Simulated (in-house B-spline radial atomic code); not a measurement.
**Pa⁴⁵⁺: ionisation energy by several methods**

How far do functionals differ on the ionisation energy of Pa⁴⁵⁺? Each run solves Pa⁴⁵⁺ and then the next ion ([Kr] 4d9).

Program: in-house B-spline radial atomic code version 1. Level of theory: non-relativistic, several functionals, spin-polarised, exact exchange averaged over the configuration; spherical all-electron atom at the radial basis limit. These are calculated values, not measurements, unless marked.

### Step 1. The atom as given

* element: protactinium (Z = 91)
* charge: +45
* electrons: 46
* configuration: [Kr] 4d10
* nucleus: point

Outer shells as boxes (Hund's rule):

[Kr] 4d10
```
[Kr] core
4d [↑↓][↑↓][↑↓][↑↓][↑↓]
```

Where spins are not typed, each open shell is filled with up spins first.

### Step 2. HSE06, a range-separated hybrid

Settings of the run:

```ini
Z = 91
electrons = 46.0
configuration = [Kr] 4d10
hamiltonian = nr
method = hse06
spin_polarised = True
exact_exchange = averaged over the configuration
```

Launch:

```console
$ python run_scf.py task.json out
```

The settings of every run stand in task.json; they run in order.

From the run's result record (rounded, not every field):

```text
status: converged
scf [iteration, energy, orbital gradient]:
  - [1, -23564.9812496, 11.2]
  - [2, -23711.3103813, 1.5]
  - [3, -23717.3254422, 0.582]
  - [4, -23718.2741209, 0.231]
  - [5, -23718.4401744, 0.0491]
  - [6, -23718.4482972, 0.000357]
  - [7, -23718.4482976, 9.12e-06]
  - [8, -23718.4482976, 2.6e-07]
energy [hartree]: {"total": -23718.4482976, "kinetic": 23715.6975447, "nuclear": -52591.6003143, "coulomb": 5500.92507288, "exact_exchange": -84.7745836219, "xc": -258.69601719}
orbitals [hartree, bohr; up spins, the down spins are equal]:
  - ["name", "occ", "eps", "<r>", "<r^2>", "<1/r>", "r_max", "density_at_nucleus", "spin_orbit_zeta"]
  - ["1s up", 1.0, -3688.8259, 0.016618, 0.00036892, 90.444, 0.011034, 237020.0, "-"]
  - ["2s up", 1.0, -701.2102, 0.069583, 0.0056705, 21.435, 0.059717, 26587.0, "-"]
  - ["2p up", 3.0, -680.286, 0.058706, 0.0041678, 21.472, 0.046241, "-", 64.247]
  - ["3s up", 1.0, -230.67381, 0.17164, 0.033504, 8.5299, 0.16078, 6283.4, "-"]
  - ["3p up", 3.0, -220.73199, 0.16276, 0.030554, 8.4838, 0.15071, "-", 14.801]
  - ["3d up", 5.0, -202.37178, 0.14112, 0.023105, 8.4063, 0.11763, "-", 2.448]
  - ["4s up", 1.0, -103.74985, 0.34284, 0.13183, 4.183, 0.33662, 1992.8, "-"]
  - ["4p up", 3.0, -99.146324, 0.33904, 0.12978, 4.1267, 0.33169, "-", 4.609]
  - ["4d up", 5.0, -90.806315, 0.32744, 0.12239, 4.0189, 0.31526, "-", 0.73125]
sum_r [bohr^k]: {"-1": 577.9297, "1": 9.24999, "2": 2.784669}
density_at_nucleus [bohr^-3]: 543761.0
spin_density_at_nucleus [bohr^-3]: 0.0
mass_velocity [hartree]: -5895.565
darwin [hartree]: 4139.044
radius_at_0.001 [bohr]: 0.9343
radius_enclosing_fraction [bohr]: {"0.5": 0.1632, "0.9": 0.4052, "0.99": 0.5705}
slater [hartree]:
  F0(4p up,4p up): 2.6422
  F2(4p up,4p up): 1.3825
  F0(4p up,4p down): 2.6422
  F2(4p up,4p down): 1.3825
  F0(4p up,4d up): 2.684
  F2(4p up,4d up): 1.3763
  G1(4p up,4d up): 1.6663
  G3(4p up,4d up): 1.0799
  F0(4p up,4d down): 2.684
  F2(4p up,4d down): 1.3763
  F0(4p down,4p down): 2.6422
  F2(4p down,4p down): 1.3825
  F0(4p down,4d up): 2.684
  F2(4p down,4d up): 1.3763
  F0(4p down,4d down): 2.684
  F2(4p down,4d down): 1.3763
  G1(4p down,4d down): 1.6663
  G3(4p down,4d down): 1.0799
  F0(4d up,4d up): 2.7385
  F2(4d up,4d up): 1.4016
  F4(4d up,4d up): 0.95595
  F0(4d up,4d down): 2.7385
  F2(4d up,4d down): 1.4016
  F4(4d up,4d down): 0.95595
  F0(4d down,4d down): 2.7385
  F2(4d down,4d down): 1.4016
  F4(4d down,4d down): 0.95595
ionisation_energy [hartree]: 91.7435414
```

Wall time 0.33 s (1 thread, shared host).

The run also solves the next ion with the same method; the record keeps the difference, ionisation_energy. radius_at_0.001 is where the density falls to 0.001 electrons per bohr³.

Radial density 4πr²n(r) and radial functions P(r) = rR(r):

| r (bohr) | 4πr²n | 4p down | 4d down |
| --- | --- | --- | --- |
| 0.00114 | 7.216 | 0.0053 | 0.0000 |
| 0.00165 | 13.78 | 0.0109 | 0.0001 |
| 0.00238 | 25.10 | 0.0219 | 0.0003 |
| 0.00343 | 43.10 | 0.0434 | 0.0010 |
| 0.00494 | 68.06 | 0.0840 | 0.0028 |
| 0.00712 | 95.75 | 0.1576 | 0.0078 |
| 0.0103 | 115.3 | 0.2838 | 0.0216 |
| 0.0148 | 116.3 | 0.4714 | 0.0559 |
| 0.0214 | 109.5 | 0.7077 | 0.1388 |
| 0.0308 | 127.8 | 0.8823 | 0.3131 |
| 0.0445 | 165.1 | 0.7684 | 0.6281 |
| 0.0641 | 160.2 | 0.1254 | 1.0390 |
| 0.0925 | 145.6 | -0.8747 | 1.2650 |
| 0.133 | 153.9 | -1.2263 | 0.7725 |
| 0.192 | 87.58 | 0.0260 | -0.6339 |
| 0.277 | 75.94 | 1.7795 | -1.8997 |
| 0.400 | 54.55 | 1.7928 | -1.6743 |
| 0.577 | 6.669 | 0.6213 | -0.5985 |
| 0.832 | 0.08124 | 0.0641 | -0.0703 |
| 1.20 | 4.251e-05 | 0.0013 | -0.0017 |

Clear maxima of the radial density (full grid of the record): 0.012, 0.053, 0.11, 0.33 bohr.

### Step 3. PBE0, a global hybrid

Changes to the settings of step 2:

```diff
@@ -4,3 +4,3 @@
 hamiltonian = nr
-method = hse06
+method = pbe0
 spin_polarised = True
```

Main fields:

```text
status: converged
iterations: 8
energy [hartree]: {"total": -23718.8051693, "kinetic": 23716.0506683, "nuclear": -52592.1352768, "coulomb": 5501.11187131, "exact_exchange": -85.4890951187, "xc": -258.343337013}
orbitals [hartree, bohr; up spins, the down spins are equal]:
  - ["name", "occ", "eps", "<r>"]
  - ["1s up", 1.0, -3688.8535, 0.016619]
  - ["2s up", 1.0, -701.23751, 0.069584]
  - ["2p up", 3.0, -680.3463, 0.058704]
  - ["3s up", 1.0, -230.69838, 0.17165]
  - ["3p up", 3.0, -220.76316, 0.16277]
  - ["3d up", 5.0, -202.39996, 0.14112]
  - ["4s up", 1.0, -103.76123, 0.34284]
  - ["4p up", 3.0, -99.162718, 0.33902]
  - ["4d up", 5.0, -90.828199, 0.3274]
sum_r [bohr^k]: {"-1": 577.9356, "1": 9.249598, "2": 2.784416}
ionisation_energy [hartree]: 91.750469
```

Wall time 0.21 s (1 thread, shared host).

### Step 4. TPSSh, a global hybrid

Changes to the settings of step 3:

```diff
@@ -4,3 +4,3 @@
 hamiltonian = nr
-method = pbe0
+method = tpssh
 spin_polarised = True
```

Main fields:

```text
status: converged
iterations: 7
energy [hartree]: {"total": -23718.6368305, "kinetic": 23715.8835618, "nuclear": -52591.5033231, "coulomb": 5500.63554031, "exact_exchange": -34.1946232585, "xc": -309.457986302}
orbitals [hartree, bohr; up spins, the down spins are equal]:
  - ["name", "occ", "eps", "<r>"]
  - ["1s up", 1.0, -3686.8239, 0.016615]
  - ["2s up", 1.0, -699.83753, 0.069579]
  - ["2p up", 3.0, -678.94465, 0.058703]
  - ["3s up", 1.0, -230.03485, 0.17163]
  - ["3p up", 3.0, -220.13236, 0.16277]
  - ["3d up", 5.0, -201.84603, 0.14117]
  - ["4s up", 1.0, -103.47612, 0.34282]
  - ["4p up", 3.0, -98.892626, 0.33904]
  - ["4d up", 5.0, -90.61939, 0.32742]
sum_r [bohr^k]: {"-1": 577.9286, "1": 9.250305, "2": 2.784722}
ionisation_energy [hartree]: 91.7358093
```

Wall time 0.19 s (1 thread, shared host).

Meta-GGA runs start from a PBE run whose iterations are not counted.

### Step 5. All methods side by side

| method | rung | total energy (hartree) | ΔSCF (eV) | −ε highest (eV) | ΔSCF less tabulated (eV) |
| --- | --- | --- | --- | --- | --- |
| PBE0 | global hybrid | -23718.8052 | 2496.66 | 2471.56 (4d up) | +13.66 |
| TPSSh | global hybrid | -23718.6368 | 2496.26 | 2465.88 (4d up) | +13.26 |
| HSE06 | range-separated hybrid | -23718.4483 | 2496.47 | 2470.97 (4d up) | +13.47 |

Tables give 2483 ± 4 eV (tabulated theoretical; NIST Atomic Spectra Database) for the ionisation energy. TPSSh misses by +13.26 eV, the least, and PBE0 by +13.66 eV (0.55 %), the most. All methods miss on the same side by much the same amount, which points to something that they share. These runs lack relativity altogether, which can outweigh the gaps between the methods, so the nearest may be so by luck. These runs leave out relativity, which matters at this nuclear charge. Open shells are averaged (over orientations, and over spins where the run is restricted), while tables refer to the lowest levels.

What each method cost (CPU seconds, one thread, shared host; runs marked * also made radial tables):

| method | CPU time | miss (eV) |
| --- | --- | --- |
| TPSSh | 0.19 s | +13.26 |
| PBE0 | 0.21 s | +13.66 |
| HSE06* | 0.33 s | +13.47 |
